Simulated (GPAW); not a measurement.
AlSn:

```xyz
2
Lattice="4.1981 0.0000 0.0000 -2.0991 3.6357 0.0000 0.0000 0.0000 3.3068" Properties=species:S:1:pos:R:3 pbc="T T T"
Sn    0.0000    2.4238    1.6534
Al    0.0000    0.0000    0.0000
```

The cell comes from a database or a generator and needn't be the stable form of this composition.

```yaml
Program: GPAW 26.7.0
Task: relaxation of cell and atoms
Functional: PBEsol
Dispersion: D3(BJ)+ATM
Potentials_or_basis: PAW data sets generated in the run's folder for this functional
Cutoff: 600 eV
Basis: pw
k_mesh: 6 × 6 × 7
Occupations: fermi-dirac, width 0.05 eV
Spin: no spin polarisation
```

At the start: pressure -4.2 GPa; volume 25.24 Å³/atom.

**Question.** How do energy, volume and symmetry change on relaxing?

**Answer.** Over 5 steps the energy falls by 32.6 meV/atom and the volume is 23.47 Å³/atom (-7.0 %); space group P-6m2 (No. 187, to 0.05 Å).

The path:
```csv
step,energy change (eV),largest force (eV/Å),pressure (GPa),volume (Å³)
1,0.0000,0.0000,-4.17,50.47
2,-0.0215,0.0000,-3.48,49.77
3,-0.0645,0.0000,0.51,46.61
4,-0.0653,0.0000,-0.07,46.99
5,-0.0653,0.0000,0.01,46.94
```

Final structure:
```
Sn Al
1.0
     4.13578    0.00000    0.00000
    -2.06789    3.58169    0.00000
     0.00000    0.00000    3.16862
Sn Al
1 1
Cartesian
  0.0000 2.3878 1.5843
  0.0000 0.0000 0.0000
```

Caveat: the real-space grid changes only in steps as the cell moves; pairwise dispersion overbinds metals, which lowers pressure and volume.

Run time: the GPAW run behind this (2 atoms in its input) needed 86 s (wall time) on one thread of Intel Xeon Platinum 8259CL (Skylake/Cascade Lake). The host was shared with other jobs, which can slow a run.
